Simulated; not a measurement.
# Mg15CuO16: the cost of one run

All numbers below are computed with an electronic-structure code (DFT PBE, scalar-relativistic, plane waves, PAW).

4 further runs of the same task are left out: 4 set aside as unsound or not needed.

## (1) The system as given

The cell holds 32 atoms (CuMg15O16): a = 7.367 Å, b = 7.367 Å, c = 7.367 Å, α = 109.47°, β = 109.47°, γ = 109.47°.

The coordinates of this cell stand in the input of its own run.

The host was relaxed before at PBE: a = 4.254 Å, b = 4.254 Å, c = 4.254 Å, α = 90.00°, β = 90.00°, γ = 90.00° (conventional cell), 9.620 Å³/atom.

Places, in fractions of the supercell: Cu in place of Mg at (0.750, 0.500, 0.750). The start keeps the symmetry of the ideal site.

Earlier runs gave the host's free energy in this supercell, -39906.226 eV, its gap, 4.46 eV, and ε0 = 11.19.

## (2) Charge 0, atoms relaxed

The input, input.yaml:

```yaml
crystal:
  lattice:
    - [-4.2535896552, -4.2535896552, 4.2535896552]
    - [4.2535896552, 4.2535896552, 4.2535896552]
    - [-4.2535896552, 4.2535896552, -4.2535896552]
  atoms:
    - { symbol: Cu, position: [0.75, 0.5, 0.75], spin: 0.143 }
    - { symbol: Mg, position: [0.0, 0.5, 0.5] }
    - { symbol: Mg, position: [0.75, 0.75, 0.5] }
    - { symbol: Mg, position: [0.25, 0.5, 0.25] }
    - { symbol: Mg, position: [0.0, 0.75, 0.25] }
    - { symbol: Mg, position: [0.75, 0.0, 0.25] }
    - { symbol: Mg, position: [0.5, 0.5, 0.0] }
    - { symbol: Mg, position: [0.25, 0.75, 0.0] }
    - { symbol: Mg, position: [0.0, 0.0, 0.0] }
    - { symbol: Mg, position: [0.75, 0.25, 0.0] }
    - { symbol: Mg, position: [0.5, 0.75, 0.75] }
    - { symbol: Mg, position: [0.25, 0.0, 0.75] }
    - { symbol: Mg, position: [0.0, 0.25, 0.75] }
    - { symbol: Mg, position: [0.5, 0.0, 0.5] }
    - { symbol: Mg, position: [0.25, 0.25, 0.5] }
    - { symbol: Mg, position: [0.5, 0.25, 0.25] }
    - { symbol: O, position: [0.0, 0.5, 0.0], spin: 0.143 }
    - { symbol: O, position: [0.25, 0.5, 0.75] }
    - { symbol: O, position: [0.0, 0.75, 0.75], spin: 0.143 }
    - { symbol: O, position: [0.5, 0.5, 0.5], spin: 0.143 }
    - { symbol: O, position: [0.25, 0.75, 0.5] }
    - { symbol: O, position: [0.0, 0.0, 0.5] }
    - { symbol: O, position: [0.75, 0.5, 0.25] }
    - { symbol: O, position: [0.5, 0.75, 0.25] }
    - { symbol: O, position: [0.25, 0.0, 0.25] }
    - { symbol: O, position: [0.0, 0.25, 0.25] }
    - { symbol: O, position: [0.75, 0.75, 0.0], spin: 0.143 }
    - { symbol: O, position: [0.5, 0.0, 0.0] }
    - { symbol: O, position: [0.25, 0.25, 0.0] }
    - { symbol: O, position: [0.75, 0.0, 0.75] }
    - { symbol: O, position: [0.5, 0.25, 0.75], spin: 0.143 }
    - { symbol: O, position: [0.75, 0.25, 0.5], spin: 0.143 }
  host:
    lattice:
      - [0.0, 2.1267948276, 2.1267948276]
      - [2.1267948276, 0.0, 2.1267948276]
      - [2.1267948276, 2.1267948276, 0.0]
    atoms:
      - { symbol: Mg, position: [0.0, 0.0, 0.0] }
      - { symbol: O, position: [0.5, 0.5, 0.5] }
basis:
  ecutwfc: 420
  xc_grid: 2
kpoints:
  mp_grid: { grid: [2, 2, 2], shift: [0.5, 0.5, 0.5] }
hamiltonian:
  xc: pbe
scf:
  occupations: { method: gaussian, width: 0.02 }
  lower_state_search: "off"
output:
  forces: true
  stress: false
  eigenvalues: true
  populations: true
  charged_corrections:
    defect_position: [0.75, 0.5, 0.75]
    epsilon: [[11.1919, 0.0, 0.0], [0.0, 11.1919, 0.0], [0.0, 0.0, 11.1919]]
magnetization:
  spin_polarized: true
relax:
  adjacent_minimum: "off"
  f_tol: 0.03
  max_steps: 40
```

The run is started by

```console
$ dft run input.yaml --threads 8 --pin off --max-ram 16384MiB --backend cpu --events-out ev --progress --plain --runs-dir out
```

Q: Estimate wall time and peak memory on 8 threads of Arm Neoverse V1, shared host.

About 13 s, with a peak of 1.2 GiB.
